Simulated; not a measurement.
# C₂H₉BFN: one molecule under many settings, part 2 of 2

Gaussian basis; the settings change from run to run. The steps go on from the part before.

## (9) SPW92/def2-TZVPD

Options: a grid of angular degree 23, a point charge of 0.50 e beside it.

in.yaml reads:

```yaml
crystal:
  periodic: [false, false, false]
  atoms:
    - {symbol: C, position_ang: [-1.460839, 0.467673, 0.284317]}
    - {symbol: B, position_ang: [0.067410, 0.386387, -0.199337]}
    - {symbol: C, position_ang: [1.190872, 0.344363, 0.946150]}
    - {symbol: N, position_ang: [0.211503, -1.061778, -1.046488]}
    - {symbol: F, position_ang: [0.365859, 1.310615, -1.222901]}
    - {symbol: H, position_ang: [-1.630288, 1.414523, 0.805690]}
    - {symbol: H, position_ang: [-1.739333, -0.326925, 0.986391]}
    - {symbol: H, position_ang: [-2.173161, 0.441039, -0.549694]}
    - {symbol: H, position_ang: [1.178059, 1.283945, 1.506588]}
    - {symbol: H, position_ang: [2.205699, 0.237383, 0.543204]}
    - {symbol: H, position_ang: [1.036970, -0.456014, 1.679336]}
    - {symbol: H, position_ang: [0.027217, -1.868003, -0.459256]}
    - {symbol: H, position_ang: [1.151540, -1.138474, -1.423279]}
    - {symbol: H, position_ang: [-0.444408, -1.064033, -1.821923]}
basis:
  gaussian: {orbitals: def2-TZVPD, final_grid: {core_spheres: 8, valence_spheres: 7, degree: 23}, point_charges: [{charge: 0.50, position_ang: [4.758, 0.488, -0.957]}]}
hamiltonian: {xc: {name: SPW92}}
```

On the command line:

```
$ dft run in.yaml --threads 4 --pin off --events-out ev --progress --plain --max-ram 10444MiB
```

The program printed:

```text
Functional definition: SPW92
  name "SPW92"
  cite "Dirac, Proc. Camb. Phil. Soc. 26, 376 (1930) doi:10.1017/S0305004100016108"
  cite "Slater, Phys. Rev. 81, 385 (1951) doi:10.1103/PhysRev.81.385"
  cite "Perdew & Wang, Phys. Rev. B 45, 13244 (1992) doi:10.1103/PhysRevB.45.13244"
  exchange = slater_x
  correlation = pw_c
1348 factors; their error is unknown
mean field evaluation 1: about -7027.9057 eV, gradient 1.1e2 eV
mean field evaluation 2: about -6932.8431 eV, gradient 2.0e2 eV
mean field evaluation 4: about -7050.7182 eV, gradient 1.4e1 eV
mean field evaluation 8: about -7051.1654 eV, gradient 2.0e-1 eV
mean field evaluation 16: about -7051.1245 eV, gradient 9.8e-4 eV
mean field -7051.12453958 eV, -259.1240474057 hartree, gradient 4.9e-5 eV, S^2 0.000000; 0 other end points of the search recorded, 0 dependent functions left out
reference -7051.12459519 eV, -259.1240494494 hartree; 21, 21 occupied and 248, 248 virtual orbitals, 1348 factors
Total energy: -7051.12459519 eV, -259.1240494494 hartree
```

Run time: 1.2 s. Hardware: 4 threads of Arm Neoverse V1, shared host; peak memory 0.33 GiB.

## (10) PBE0/cc-pVDZ

Set apart from the defaults: coordinates scaled by 1.05, finite nuclei, D3(BJ) with three-body dispersion.

in.yaml reads:

```yaml
crystal:
  periodic: [false, false, false]
  atoms:
    - {symbol: C, position_ang: [-1.533881, 0.491056, 0.298533]}
    - {symbol: B, position_ang: [0.070780, 0.405706, -0.209304]}
    - {symbol: C, position_ang: [1.250415, 0.361581, 0.993458]}
    - {symbol: N, position_ang: [0.222078, -1.114867, -1.098812]}
    - {symbol: F, position_ang: [0.384152, 1.376145, -1.284046]}
    - {symbol: H, position_ang: [-1.711802, 1.485249, 0.845975]}
    - {symbol: H, position_ang: [-1.826299, -0.343271, 1.035711]}
    - {symbol: H, position_ang: [-2.281819, 0.463091, -0.577178]}
    - {symbol: H, position_ang: [1.236962, 1.348142, 1.581918]}
    - {symbol: H, position_ang: [2.315984, 0.249253, 0.570364]}
    - {symbol: H, position_ang: [1.088819, -0.478814, 1.763303]}
    - {symbol: H, position_ang: [0.028578, -1.961403, -0.482219]}
    - {symbol: H, position_ang: [1.209117, -1.195398, -1.494443]}
    - {symbol: H, position_ang: [-0.466628, -1.117234, -1.913019]}
basis:
  gaussian: {orbitals: cc-pVDZ, nuclear_model: gaussian}
hamiltonian: {xc: {name: PBE0}, dispersion: d3bjatm}
output: {forces: true}
```

Same command.

The program printed, shortened:

```text
Functional definition: PBE0
  name "PBE0"
  cite "Adamo & Barone, J. Chem. Phys. 110, 6158 (1999) doi:10.1063/1.478522"
  cite "Perdew, Burke & Ernzerhof, Phys. Rev. Lett. 77, 3865 (1996) doi:10.1103/PhysRevLett.77.3865"
  parent pbe
[...]
1042 factors; integrals over basis functions are off by at most 1.5e-3 eV
[...]
mean field -7098.42176004 eV, -260.8621881985 hartree, gradient 2.8e-5 eV, S^2 0.000000; 0 other end points of the search recorded, 0 dependent functions left out
[...]
reference -7098.42178542 eV, -260.8621891311 hartree; 21, 21 occupied and 94, 94 virtual orbitals, 1042 factors
Total energy: -7098.63180762 eV, -260.8699073046 hartree
Atom 0 at    -1.533881     0.491056     0.298533 Å, force     0.142692    -0.001164    -0.097728 eV/Å
Atom 1 at     0.070780     0.405706    -0.209304 Å, force     0.022308     0.654222     0.032638 eV/Å
[...]
Atom 4 at     0.384152     1.376145    -1.284046 Å, force    -0.396072    -1.380348     1.329705 eV/Å
Atom 5 at    -1.711802     1.485249     0.845975 Å, force     0.235099    -1.180777    -0.656649 eV/Å
Atom 6 at    -1.826299    -0.343271     1.035711 Å, force     0.360828     0.976815    -0.874954 eV/Å
Atom 7 at    -2.281819     0.463091    -0.577178 Å, force     0.882989     0.031088     1.038053 eV/Å
Atom 8 at     1.236962     1.348142     1.581918 Å, force    -0.001906    -1.169795    -0.715750 eV/Å
Atom 9 at     2.315984     0.249253     0.570364 Å, force    -1.260093     0.130794     0.503179 eV/Å
Atom 10 at     1.088819    -0.478814     1.763303 Å, force     0.178516     0.985275    -0.920457 eV/Å
Atom 11 at     0.028578    -1.961403    -0.482219 Å, force     0.329540     1.341421    -1.068805 eV/Å
Atom 12 at     1.209117    -1.195398    -1.494443 Å, force    -1.631237     0.058313     0.610416 eV/Å
Atom 13 at    -0.466628    -1.117234    -1.913019 Å, force     1.151995    -0.071532     1.305629 eV/Å
Dipole moment:     0.031512    -1.079742    -0.327452 e Å
```

Run time: 1.6 s. Hardware: 4 threads of Arm Neoverse V1, shared host.

Largest force 1.957 eV/Å, dipole 5.42 D.

## (11) All runs side by side

```
               level  charge  multiplicity               geometry  functions  energy (eV)    time
       wB97X/pcseg-2       0             1                relaxed        276    -7108.056    11 s
B2GP-PLYP/cc-pVTZ-DK       0             1                 shaken        276    -7101.684    34 s
      SVWN5/def2-SVP       0             1                relaxed        115    -7043.022  0.65 s
      BCCD(T)/6-31G*      -1             2   shaken, point charge         93    -7080.681    66 s
        wPBEh/STO-3G       0             1                relaxed         34    -7006.202   0.8 s
        wB97/cc-pVTZ       1             2                relaxed        276    -7098.524    35 s
 r2SCAN50/def2-TZVPP       0             1                relaxed        281    -7104.685    12 s
    SPW92/def2-TZVPD       0             1  relaxed, point charge        269    -7051.125   1.2 s
        PBE0/cc-pVDZ       0             1                 scaled        115    -7098.632   1.6 s
```

## (12) Results

The summary covers parts 1 to 2.

| quantity | value |
| --- | --- |
| runs | 9 |
| quickest | SVWN5/def2-SVP, 0.65 s |
| slowest | BCCD(T)/6-31G*, 66 s |
| spread of total energies, same state and geometry | 101.9 eV |
| dipole, same state and geometry | 5.17 to 5.56 D |

Run time spans a factor of 101, from SVWN5/def2-SVP to BCCD(T)/6-31G*. The jobs differ in tasks and options as well as level. The totals spread over 102 eV; they can't be compared across methods or bases. At the PBE0-D4/def2-TZVP geometry and in the same state, runs without warnings or point charges leave forces up to 2.70 eV/Å (wPBEh/STO-3G), against 30.8 eV/Å where the atoms were moved. At that geometry and state the dipole changes by 7 % between the lowest and highest value.
